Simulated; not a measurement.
# Al2O3: interstitial H, part 2 of 4

What does interstitial H do to the electrons of Al2O3 (Cmc2_1 host)? The defect is relaxed in a supercell and its densities are compared with the perfect crystal's.

DFT PBE, scalar-relativistic, plane waves, PAW. Earlier steps stand in the parts before.

### 3 Relaxing the defect cell

Atoms within 3.2 Å of the site are nudged at random by about 0.03 Å, and the nearest get small starting moments, so that symmetry and spin can break.

Input file input.yaml:

```yaml
crystal:
  lattice:
    - [4.835558, 2.752169, 4.924533]
    - [4.835559, -2.752169, -4.924533]
    - [-4.835559, 8.256506, -4.924533]
  atoms:
    - { symbol: Al, position: [0.9913521502, 0.3624949731, 0.6926364962] }
    - { symbol: Al, position: [0.484547, 0.36596, 0.186816] }
    - { symbol: Al, position: [0.2357997654, 0.8607395429, 0.4372267197] }
    - { symbol: Al, position: [0.734547, 0.86596, 0.936816] }
    - { symbol: Al, position: [0.320855, 0.702268, 0.686816] }
    - { symbol: Al, position: [0.820855, 0.702268, 0.186816] }
    - { symbol: Al, position: [0.5672349938, 0.2003846347, 0.4354020243] }
    - { symbol: Al, position: [0.070855, 0.202268, 0.936816] }
    - { symbol: Al, position: [0.020031, 0.61596, 0.972298] }
    - { symbol: Al, position: [0.520031, 0.61596, 0.472298] }
    - { symbol: Al, position: [0.2685744754, 0.1178200806, 0.7254189195] }
    - { symbol: Al, position: [0.766743882, 0.119784258, 0.2213499981] }
    - { symbol: Al, position: [0.356339, 0.952268, 0.972298] }
    - { symbol: Al, position: [0.8515604659, 0.9517417434, 0.4744846173], spin: 0.5 }
    - { symbol: Al, position: [0.606339, 0.452268, 0.722298] }
    - { symbol: Al, position: [0.106339, 0.452268, 0.222298] }
    - { symbol: O, position: [0.481838, 0.255424, 0.737263] }
    - { symbol: O, position: [0.9816759086, 0.2553791971, 0.2380757606] }
    - { symbol: O, position: [0.731838, 0.755424, 0.487263] }
    - { symbol: O, position: [0.231838, 0.755424, 0.987263] }
    - { symbol: O, position: [0.865742, 0.485125, 0.793094] }
    - { symbol: O, position: [0.365742, 0.485125, 0.293094] }
    - { symbol: O, position: [0.1118602232, 0.9766640729, 0.541929374], spin: 0.5 }
    - { symbol: O, position: [0.615742, 0.985125, 0.043094] }
    - { symbol: O, position: [0.307969, 0.927352, 0.793094] }
    - { symbol: O, position: [0.7985034448, 0.9242897412, 0.2888942663] }
    - { symbol: O, position: [0.557969, 0.427352, 0.543094] }
    - { symbol: O, position: [0.057969, 0.427352, 0.043094] }
    - { symbol: O, position: [0.860792, 0.735125, 0.038145] }
    - { symbol: O, position: [0.360792, 0.735125, 0.538145] }
    - { symbol: O, position: [0.1137461939, 0.2326213033, 0.7856801344] }
    - { symbol: O, position: [0.610792, 0.235125, 0.288145] }
    - { symbol: O, position: [0.303019, 0.177352, 0.038145] }
    - { symbol: O, position: [0.7984200267, 0.1803621, 0.535877527], spin: 0.5 }
    - { symbol: O, position: [0.553019, 0.677352, 0.788145] }
    - { symbol: O, position: [0.053019, 0.677352, 0.288145] }
    - { symbol: O, position: [0.887737, 0.005424, 0.893161] }
    - { symbol: O, position: [0.387737, 0.005424, 0.393161] }
    - { symbol: O, position: [0.1349405493, 0.5054247985, 0.6403247272] }
    - { symbol: O, position: [0.637737, 0.505424, 0.143161] }
    - { symbol: H, position: [0.998333593, 0.1667233303, 0.4996949136], spin: 0.5 }
magnetization:
  spin_polarized: true
basis:
  ecutwfc: 420
  fft_grid_basis: typed
kpoints:
  mp_grid: { grid: [2, 2, 2] }
hamiltonian:
  xc: pbe
  pseudopotentials: { kind: paw }
scf:
  occupations: { method: gaussian, width: 0.05 }
output:
  forces: true
  stress: false
  eigenvalues: false
  bader: false
  write_density: false
  volumetric_format: npy
  populations: true
relax:
  adjacent_minimum: "off"
  max_steps: 30
  f_tol: 0.05
```

The run is started by

```console
$ dft run input.yaml --threads 4 --pin off --max-ram 10240MiB --backend cpu --events-out ev --progress --plain --runs-dir out
```

What it wrote:

```text
settings of this run that can trade accuracy for cost: output.eigenvalues: false. Do not mix this run's numbers with those of runs without the same settings; the input reference describes each key
Warning: RAYON_NUM_THREADS=4 ignored (pool sized by the plan → 4); use --threads N
Engine: dft, x86_64-unknown-linux-gnu
Pseudopotentials: kind: paw
Pseudopotential: Al, paw, valence charge 3, recommended cutoff 420 eV (normal), Al.paw
Pseudopotential: O, paw, valence charge 6, recommended cutoff 420 eV (normal), O.paw
Pseudopotential: H, paw, valence charge 1, recommended cutoff 420 eV (normal), H.paw
Functional definition: PBE
  parameter kappa = 0.804
  parameter beta = 0.06672455060314922
  exchange = pbe_x(kappa = kappa, mu = beta*pi^2/3)
  correlation = pbe_c(beta = beta)
Crystal: 41 atoms, lattice volume = 524.296 Å³
Basis set: ecut = 420 eV, 10237 PW (Γ), exchange–correlation on 100×100×144 points (8 copies of the dense FFT grid, shifted against one another)
Bands: 139, of which v1, the nominal top of the filled ones, is band 97 counted from 1 (96 counted from 0)
Symmetry: 1 space group operations
Space group: P1 (ITA 1), of the structure as read, at distance tolerance 8.1e-5 Å
Magnetic group: BNS 1.1 (UNI 1), of the structure as read, at distance tolerance 8.1e-5 Å
k-points: 8
Non-local potential: Al, projectors of the file, l = 0: 2, l = 1: 2, l = 2: 1
Non-local potential: O, projectors of the file, l = 0: 2, l = 1: 2, l = 2: 1
Non-local potential: H, projectors of the file, l = 0: 2, l = 1: 1
PAW form: soft (Blöchl's): semilocal exchange-correlation on the pseudo side does not see the compensation charge
PAW one-centre angular grid: Al, 110 points (default); XC on 64 Gauss nodes
PAW one-centre angular grid: O, 110 points (default); XC on 64 Gauss nodes
PAW one-centre angular grid: H, 110 points (default); XC on 64 Gauss nodes
Initial density: superposition of atomic densities (chi_scale 0.1, normalization cell, long waves kept (reshape's long-wave potential 0.06 eV rms))
Starting moments: Σ|m| = 2 μB on 4 of 41 sites
Initial wavefunctions: pseudopotential atomic-orbital guess
Functional: x = pbe(κ = 0.804, μ = 0.2195149727645171), c = pbe(β = 0.06672455060314922)
SCF iter   1: F=—  HF=-22312.067643 eV  |F-HF|=—  |Δ(HF+E_count)|=         —  Δρ=6.34e-2 (↑6.15e-2 ↓6.34e-2)  dr2=8.42e1  dr2_m=2.89e-1  M=1.000 μB ∫|m|=1.088 μB  β_m=0.30  ethr=3.10e-3  ⟨swp⟩=6.0  Hψ=9232  notcnv=0  defer=252
preconditioner: auto → Resta (q_TF=auto, 2.310 Å⁻¹)  ε∞=2.8  [insulator: Δε(μ)=1.353 eV  Ē_g=16.943 eV  σ=0.050 eV  W_gap=1.00  n_scr=110 (ndim 8)  ℏωp=22.5 eV  f_vac=0.030  D(μ)=0.00/eV (n_scr^D=0)  ε∞_Penn≈2.8]
spin=Collinear: Resta preconditioning applied to the charge; magnetization (m = ρ↑ − ρ↓) channel mixes plain (no charge-response kernel on spin).
SCF iter   2: F=—  HF=-22292.184107 eV  |F-HF|=—  |Δ(HF+E_count)|=    1.99e1  Δρ=2.70e-2 (↑2.61e-2 ↓2.70e-2)  dr2=1.65e1  dr2_m=1.43e-1  M=1.000 μB ∫|m|=1.080 μB  β_m=0.30  ethr=3.10e-3  ⟨swp⟩=2.3  Hψ=4186  notcnv=0  defer=603
SCF iter   3: F=—  HF=-22288.476707 eV  |F-HF|=—  |Δ(HF+E_count)|=    3.71e0  Δρ=1.62e-2 (↑1.62e-2 ↓1.59e-2)  dr2=2.62e0  dr2_m=7.36e-2  M=1.000 μB ∫|m|=1.081 μB  β_m=0.30  ethr=3.10e-3  ⟨swp⟩=2.0  Hψ=3542  notcnv=0  defer=603
SCF iter   4: F=—  HF=-22288.342317 eV  |F-HF|=—  |Δ(HF+E_count)|=   1.34e-1  Δρ=3.72e-3 (↑3.72e-3 ↓3.64e-3)  dr2=1.05e-1  dr2_m=3.97e-2  M=1.000 μB ∫|m|=1.065 μB  β_m=0.30  ethr=1.36e-3  ⟨swp⟩=3.0  Hψ=3517  notcnv=0  defer=603
SCF iter   5: F=—  HF=-22288.390966 eV  |F-HF|=—  |Δ(HF+E_count)|=   4.86e-2  Δρ=2.54e-3 (↑2.54e-3 ↓2.54e-3)  dr2=2.73e-2  dr2_m=2.19e-2  M=1.000 μB ∫|m|=1.061 μB  β_m=0.30  ethr=5.46e-5  ⟨swp⟩=2.1  Hψ=2572  notcnv=0  defer=605
SCF iter   6: F=—  HF=-22288.425478 eV  |F-HF|=—  |Δ(HF+E_count)|=   3.45e-2  Δρ=1.83e-3 (↑1.73e-3 ↓1.83e-3)  dr2=8.54e-3  dr2_m=1.23e-2  M=1.000 μB ∫|m|=1.059 μB  β_m=0.30  ethr=1.41e-5  ⟨swp⟩=2.0  Hψ=2854  notcnv=0  defer=605
SCF iter   7: F=—  HF=-22288.444973 eV  |F-HF|=—  |Δ(HF+E_count)|=   1.95e-2  Δρ=1.25e-3 (↑1.25e-3 ↓1.20e-3)  dr2=7.99e-4  dr2_m=7.11e-3  M=1.000 μB ∫|m|=1.057 μB  β_m=0.30  ethr=4.42e-6  ⟨swp⟩=2.0  Hψ=2928  notcnv=0  defer=605
Mixer restart at iter 7: flushing history
spin-set hold released at iteration 7 (site moments contracting): the magnetisation degrees of freedom join the quasi-Newton model from the next iteration; the mixer history was flushed
SCF iter   8: F=—  HF=-22288.448600 eV  |F-HF|=—  |Δ(HF+E_count)|=   3.63e-3  Δρ=9.33e-4 (↑9.33e-4 ↓9.24e-4)  dr2=4.28e-4  dr2_m=4.06e-3  M=1.000 μB ∫|m|=1.056 μB  β_m=0.65  ethr=4.14e-7  ⟨swp⟩=2.1  Hψ=3261  notcnv=0  defer=605
SCF iter   9: F=—  HF=-22288.453876 eV  |F-HF|=—  |Δ(HF+E_count)|=   5.28e-3  Δρ=1.06e-4 (↑1.06e-4 ↓9.09e-5)  dr2=9.78e-5  dr2_m=2.31e-5  M=1.000 μB ∫|m|=1.054 μB  β_m=0.70  ethr=2.22e-7  ⟨swp⟩=3.0  Hψ=4142  notcnv=0  defer=605
SCF iter  10: F=—  HF=-22288.453911 eV  |F-HF|=—  |Δ(HF+E_count)|=   3.50e-5  Δρ=5.69e-5 (↑4.28e-5 ↓5.69e-5)  dr2=3.18e-5  dr2_m=4.23e-6  M=1.000 μB ∫|m|=1.054 μB  β_m=0.69  ethr=3.24e-8  ⟨swp⟩=4.0  Hψ=6367  notcnv=0
SCF iter  11: F=-22288.453918 eV  HF=-22288.453917 eV  |F-HF|=1.16e-6  |Δ(HF+E_count)|=   5.70e-6  Δρ=1.24e-5 (↑1.24e-5 ↓8.00e-6)  dr2=1.57e-6  dr2_m=1.78e-7  M=1.000 μB ∫|m|=1.054 μB  ethr=1.65e-8  ⟨swp⟩=3.5  Hψ=5192  notcnv=0
SCF 1 converged in 11 iterations: F = -22288.453918 eV  dr2 = 1.57e-6
relax step   1: F+E_penalty+E_count = -22288.45391810 eV  Δ(F+E_penalty+E_count) = +0.000e0 eV  max|allowed force component| = 2.572e0 eV/Å  Δτ_max = 0.0000 Å  (11 SCF iters, dr2 threshold 6.25e-5 eV, accepted)
[... from here on, the SCF cycles and remarks between the steps are left out, and one step in 2 is shown ...]
relax step   2: F+E_penalty+E_count = -22289.15695147 eV  Δ(F+E_penalty+E_count) = -7.030e-1 eV  max|allowed force component| = 1.445e0 eV/Å  Δτ_max = 0.1974 Å  (5 SCF iters, dr2 threshold 1.00e-4 eV, accepted)
relax step   4: F+E_penalty+E_count = -22289.70456571 eV  Δ(F+E_penalty+E_count) = -1.627e-1 eV  max|allowed force component| = 4.966e-1 eV/Å  Δτ_max = 0.1949 Å  (5 SCF iters, dr2 threshold 1.00e-4 eV, accepted)
relax step   6: F+E_penalty+E_count = -22289.86620407 eV  Δ(F+E_penalty+E_count) = -6.315e-2 eV  max|allowed force component| = 1.856e-1 eV/Å  Δτ_max = 0.2000 Å  (6 SCF iters, dr2 threshold 3.47e-5 eV, accepted)
relax step   8: F+E_penalty+E_count = -22289.90529360 eV  Δ(F+E_penalty+E_count) = -8.791e-3 eV  max|allowed force component| = 3.825e-2 eV/Å  Δτ_max = 0.1967 Å  (9 SCF iters, accepted)
relax step  10: F+E_penalty+E_count = -22289.91957348 eV  Δ(F+E_penalty+E_count) = -7.271e-3 eV  max|allowed force component| = 6.844e-2 eV/Å  Δτ_max = 0.1950 Å  (9 SCF iters, accepted)
relax step  12: F+E_penalty+E_count = -22289.92471080 eV  Δ(F+E_penalty+E_count) = -2.242e-3 eV  max|allowed force component| = 8.787e-2 eV/Å  Δτ_max = 0.0664 Å  (6 SCF iters, dr2 threshold 5.99e-6 eV, accepted)
relax step  14: F+E_penalty+E_count = -22289.92616369 eV  Δ(F+E_penalty+E_count) = -3.938e-7 eV  max|allowed force component| = 6.836e-3 eV/Å  Δτ_max = 0.0000 Å  (4 SCF iters, accepted)
SCF converged after 4 iterations
Magnetization: 1.0000 μB (97.0000 up, 96.0000 down)
Absolute magnetization: 1.0484 μB (∫|ρ↑−ρ↓|, with the PAW one-centre terms)
Spin contamination: 0.0026 ħ² per cell (⟨S²⟩ above its minimum at these occupations)
Per-site moments (μB) at R_I (Å): [(6.042229650703654e-5, 0.6957891633523031), (1.8726711055722193e-5, 0.6964531362759576), (-0.0001759211468704987, 0.6970673091311759), (-8.708040011666835e-6, 0.6968496856500718), (5.974374389762255e-5, 0.6957704845280335), (1.858483566967829e-5, 0.6964532177711582), (-0.00017650948643578817, 0.6970745736912556), (-8.710092996456548e-6, 0.6968640309219314), (3.5673494366644954e-5, 0.6955958831292057), (-6.385099128093886e-5, 0.6954674794924754), (-3.9344415589571865e-5, 0.6959337810150009), (-8.433903769703845e-5, 0.6970428246860305), (3.56922395871838e-5, 0.6955907271631921), (-6.33729503616003e-5, 0.6954622446517255), (-3.95528129683081e-5, 0.6959322505875406), (-8.566768892848765e-5, 0.6970368064523674), (0.002995197051181653, 0.6959322505875406), (0.050808107384715986, 0.6970368064523674), (0.0006341711302320557, 0.6954622446517255), (0.0005414243368283852, 0.6955907271631921), (0.0008694465239905906, 0.7380124176658882), (0.0024635993554958093, 0.7390066575506843), (0.015196997096669239, 0.7388342693500596), (0.0008893118189087978, 0.7385446300438367), (0.0008681607688411386, 0.7380030120525789), (0.002446352020294873, 0.7390090900820977), (0.01523905396707005, 0.7388397950239206), (0.0008878196026699675, 0.7385674483383263), (8.377268370874906e-5, 0.7386590904011745), (0.0018194435909077596, 0.7385861233647901), (1.785798586237638e-5, 0.7384465057735332), (0.00021451833522518387, 0.738212814824046), (8.368860009731333e-5, 0.7386652261628028), (0.0018098738074034705, 0.7385473792608551), (1.8178119181187313e-5, 0.738411045530698), (0.00021512554857308432, 0.7382005898444807), (0.0005359636047815731, 0.6968496856500718), (0.013787308007991184, 0.6970673091311759), (0.03318022386578874, 0.6957704845280335), (0.0005369958474729608, 0.6964531362759576), (0.6709608521792779, 0.9311328237541804)]
Free energy (F): -22289.926164 eV
Harris-Foulkes:  -22289.926164 eV  (|F-HF|=2.74e-9)
Internal energy: -22289.926164 eV  (E = F + TS)
E sigma→0 (E₀):  -22289.926164 eV
Fermi energy:    5.410241 eV
--- Per-component energies (eV) ---
  E_band       = -684.862650
  E_kinetic    = 4692.961808
  E_local      = -11646.689421  (includes V_loc(G=0)·N_el)
  E_nonlocal   = 1314.283168
  E_hartree    = 4329.354240
  E_xc         = -2439.145875
  E_vxc        = -2763.951846  (∫ρ·V_xc dr)
  E_paw        = -11294.261585  (= ΣΔE_a)
  E_vpaw       = -940.236864  (= ΣTr[D̂ρ^β])
  E_aug_tail   = 0.059816  (compensation charges beyond the density's cutoff)
  E_ewald      = -7246.488315
  E_smearing   = -0.000000  (= −TS)
  E_closure    = 0.000000  (closes the sum)
  Σ components = -22289.926164   (vs F -22289.926164, Δ=0.00e0)
--- Forces (eV/Å), atoms counted from 1 ---
  atom   1  Al     0.00198955     0.00251023    -0.00310144
  atom   2  Al    -0.00038183    -0.00208224     0.00113868
  atom   3  Al    -0.00339631     0.00400538    -0.00615536
  atom   4  Al     0.00400614     0.00032088     0.00101521
  atom   5  Al    -0.00055801     0.00325550    -0.00221095
  atom   6  Al     0.00045158    -0.00158191     0.00040158
  atom   7  Al     0.00330876     0.00260010    -0.00683722
  atom   8  Al    -0.00462567    -0.00048529     0.00107869
  atom   9  Al     0.00303838    -0.00173338     0.00171959
  atom  10  Al    -0.00466037    -0.00232190    -0.00036094
  atom  11  Al     0.00347916     0.00075755    -0.00125966
  atom  12  Al    -0.00364880    -0.00244022     0.00031414
  atom  13  Al    -0.00216133    -0.00225532     0.00150755
  atom  14  Al     0.00505463    -0.00160690     0.00139666
  atom  15  Al    -0.00397156     0.00167507     0.00105110
  atom  16  Al     0.00415392    -0.00262978     0.00108739
  atom  17  O     -0.00064526    -0.00017606     0.00038432
  atom  18  O     -0.00021860    -0.00249422     0.00043040
  atom  19  O     -0.00021333     0.00102456     0.00106809
  atom  20  O      0.00007907     0.00065903    -0.00135400
  atom  21  O     -0.00067210    -0.00341787     0.00193158
  atom  22  O     -0.00100830     0.00415039    -0.00187325
  atom  23  O     -0.00333089    -0.00215846     0.00276648
  atom  24  O      0.00295692     0.00530248    -0.00240696
  atom  25  O      0.00079256    -0.00312378     0.00206999
  atom  26  O      0.00125249     0.00496588    -0.00210675
  atom  27  O      0.00154524    -0.00268000     0.00234416
  atom  28  O     -0.00336199     0.00516589    -0.00158006
  atom  29  O     -0.00349509     0.00312619    -0.00149481
  atom  30  O     -0.00038951    -0.00486277     0.00187219
  atom  31  O      0.00005592    -0.00381349     0.00054733
  atom  32  O     -0.00013732     0.00459607     0.00109226
  atom  33  O      0.00375851     0.00419365    -0.00127702
  atom  34  O      0.00037944    -0.00329780     0.00226291
  atom  35  O     -0.00034599    -0.00361130     0.00083573
  atom  36  O      0.00027564     0.00312981    -0.00003463
  atom  37  O      0.00064873     0.00003907     0.00036365
  atom  38  O      0.00030209    -0.00212263     0.00143096
  atom  39  O     -0.00065272    -0.00407489     0.00594803
  atom  40  O      0.00029379     0.00238820    -0.00457351
  atom  41  H     -0.00005047    -0.00097488     0.00050315
  max |Σ_I F_I| component: 1.03e-4 eV/Å
--- Relaxed structure (14 steps of the walk, 14 accepted, 0 SCFs on fresh bases) ---
  F+E_penalty+E_count = -22289.92616369 eV   max|allowed force component| = 6.836e-3 eV/Å
  atoms:
    - { symbol: Al, position: [0.9783323925855538, 0.365158757983497, 0.6876533168201] }
    - { symbol: Al, position: [0.47962874565114477, 0.3647680068800239, 0.18696857717759582] }
    - { symbol: Al, position: [0.23036272604517827, 0.864104719433133, 0.4372229952765328] }
    - { symbol: Al, position: [0.7292082767483228, 0.8651212863684536, 0.9368331968322869] }
    - { symbol: Al, position: [0.31341234000833396, 0.7002637466781929, 0.687646057814536] }
    - { symbol: Al, position: [0.8131281306088389, 0.6982484367994051, 0.18696548046196462] }
    - { symbol: Al, position: [0.5640715237176087, 0.19780943743184795, 0.4372293120753473] }
    - { symbol: Al, position: [0.06265706473782162, 0.19857040233222267, 0.9368355741449759] }
    - { symbol: Al, position: [0.017519129582077853, 0.6156615602623675, 0.9753877850837886] }
    - { symbol: Al, position: [0.5181965328697765, 0.6142220912937579, 0.47509893105369877] }
    - { symbol: Al, position: [0.2674304297652359, 0.1148236386646451, 0.7252000170855801] }
    - { symbol: Al, position: [0.7661413755318276, 0.11337993395353435, 0.22407159346497912] }
    - { symbol: Al, position: [0.35064094965241166, 0.9487916484597656, 0.975378303888492] }
    - { symbol: Al, position: [0.8518227521484896, 0.9478705209145226, 0.4750863565165373] }
    - { symbol: Al, position: [0.6013348856025146, 0.44875707005329746, 0.7252076682055342] }
    - { symbol: Al, position: [0.10162676877094795, 0.4488532190341993, 0.2240952842627036] }
    - { symbol: O, position: [0.4837515709531134, 0.24775576825128529, 0.7405335086722451] }
    - { symbol: O, position: [0.9801921855131126, 0.244804447178606, 0.23408106418050245] }
    - { symbol: O, position: [0.7344173956101202, 0.7469710961550767, 0.49041901800624793] }
    - { symbol: O, position: [0.2348209689311445, 0.7488205931642347, 0.9927142953450712] }
    - { symbol: O, position: [0.8621303275510198, 0.4865148382618883, 0.7957006077343921] }
    - { symbol: O, position: [0.3626129207395705, 0.4862574965016546, 0.294650505581367] }
    - { symbol: O, position: [0.11259625310720062, 0.982561130541177, 0.5454941048890798] }
    - { symbol: O, position: [0.6114682193393958, 0.9857044206353608, 0.04415736515190085] }
    - { symbol: O, position: [0.30009746353176675, 0.9245103823512624, 0.7956875974932425] }
    - { symbol: O, position: [0.7992980741468122, 0.9229523091210228, 0.2946256556096871] }
    - { symbol: O, position: [0.5539802631876515, 0.4238857058481347, 0.5455150854743958] }
    - { symbol: O, position: [0.049405055538339265, 0.42363152069238086, 0.04418111087869552] }
    - { symbol: O, position: [0.8590245212616647, 0.7379349686691364, 0.04106246843672303] }
    - { symbol: O, position: [0.3598291094218279, 0.7362732042695277, 0.5410671529375649] }
    - { symbol: O, position: [0.10928537138183544, 0.23763827214563155, 0.7908134871652717] }
    - { symbol: O, position: [0.6092592996210404, 0.23680178504603877, 0.29073156348702456] }
    - { symbol: O, position: [0.2940499446433202, 0.17296552554191433, 0.04105919048245961] }
    - { symbol: O, position: [0.7957436816147048, 0.17219408178026205, 0.5410533762367874] }
    - { symbol: O, position: [0.5441095236782287, 0.67249216749967, 0.7908093956338906] }
    - { symbol: O, position: [0.04486578155273091, 0.6723930877147964, 0.29074997453785223] }
    - { symbol: O, position: [0.8784215520951175, -0.0019310288882252876, 0.8855494258041231] }
    - { symbol: O, position: [0.38189361695448887, -0.00426662346655561, 0.3866791365386604] }
    - { symbol: O, position: [0.125295637387473, 0.5048677753489234, 0.639226202164275] }
    - { symbol: O, position: [0.6291126168061141, 0.4979152372739381, 0.13610991210109394] }
    - { symbol: H, position: [1.1695992936061232, 0.2732311378199942, 0.4517198234927947] }
--- Löwdin populations: 41 sites ---
  site symbol       q [e]    m [muB]
     0     Al      1.6087     0.0009
     1     Al      1.6052     0.0004
     2     Al      1.6144     0.0020
     3     Al      1.6045     0.0004
     4     Al      1.6087     0.0009
     5     Al      1.6052     0.0004
     6     Al      1.6144     0.0020
     7     Al      1.6045     0.0004
     8     Al      1.6048     0.0004
     9     Al      1.6135     0.0038
    10     Al      1.6095     0.0012
    11     Al      1.6110     0.0002
    12     Al      1.6048     0.0004
    13     Al      1.6134     0.0038
    14     Al      1.6095     0.0012
    15     Al      1.6110     0.0002
    16      O      6.8776     0.0038
    17      O      6.8675     0.0547
    18      O      6.8779     0.0005
    19      O      6.8785     0.0006
    20      O      6.8564     0.0007
    21      O      6.8547     0.0026
    22      O      6.8543     0.0150
    23      O      6.8561     0.0007
    24      O      6.8564     0.0007
    25      O      6.8547     0.0026
    26      O      6.8544     0.0151
    27      O      6.8561     0.0007
    28      O      6.8558     0.0001
    29      O      6.8544     0.0019
    30      O      6.8554     0.0001
    31      O      6.8549     0.0003
    32      O      6.8558     0.0001
    33      O      6.8544     0.0019
    34      O      6.8554     0.0001
    35      O      6.8549     0.0003
    36      O      6.8776     0.0006
    37      O      6.8745     0.0157
    38      O      6.8734     0.0349
    39      O      6.8778     0.0006
    40      H      0.9705     0.8252
  spilling = 0.008278 (of n_electrons = 193.000000)
settings of this run that can trade accuracy for cost: output.eigenvalues: false. Do not mix this run's numbers with those of runs without the same settings; the input reference describes each key
```

Run time: 2.7 min. Hardware: 4 threads of Intel Xeon Platinum 8259CL at 2.50GHz (Skylake/Cascade Lake), shared host; peak memory 2.2 GiB.

| step | energy from step 1 (eV) | largest force component (eV/Å) |
| --- | --- | --- |
| 1 | 0.000 | 2.572 |
| 2 | -0.703 | 1.445 |
| 3 | -1.088 | 0.829 |
| 4 | -1.251 | 0.497 |
| 5 | -1.349 | 0.311 |
| 6 | -1.412 | 0.186 |
| 7 | -1.443 | 0.083 |
| 8 | -1.451 | 0.038 |
| 9 | -1.458 | 0.044 |
| 10 | -1.466 | 0.068 |
| 11 | -1.469 | 0.077 |
| 12 | -1.471 | 0.088 |
| 13 | -1.472 | 0.007 |
| 14 | -1.472 | 0.007 |

[end of part 2 of 4]
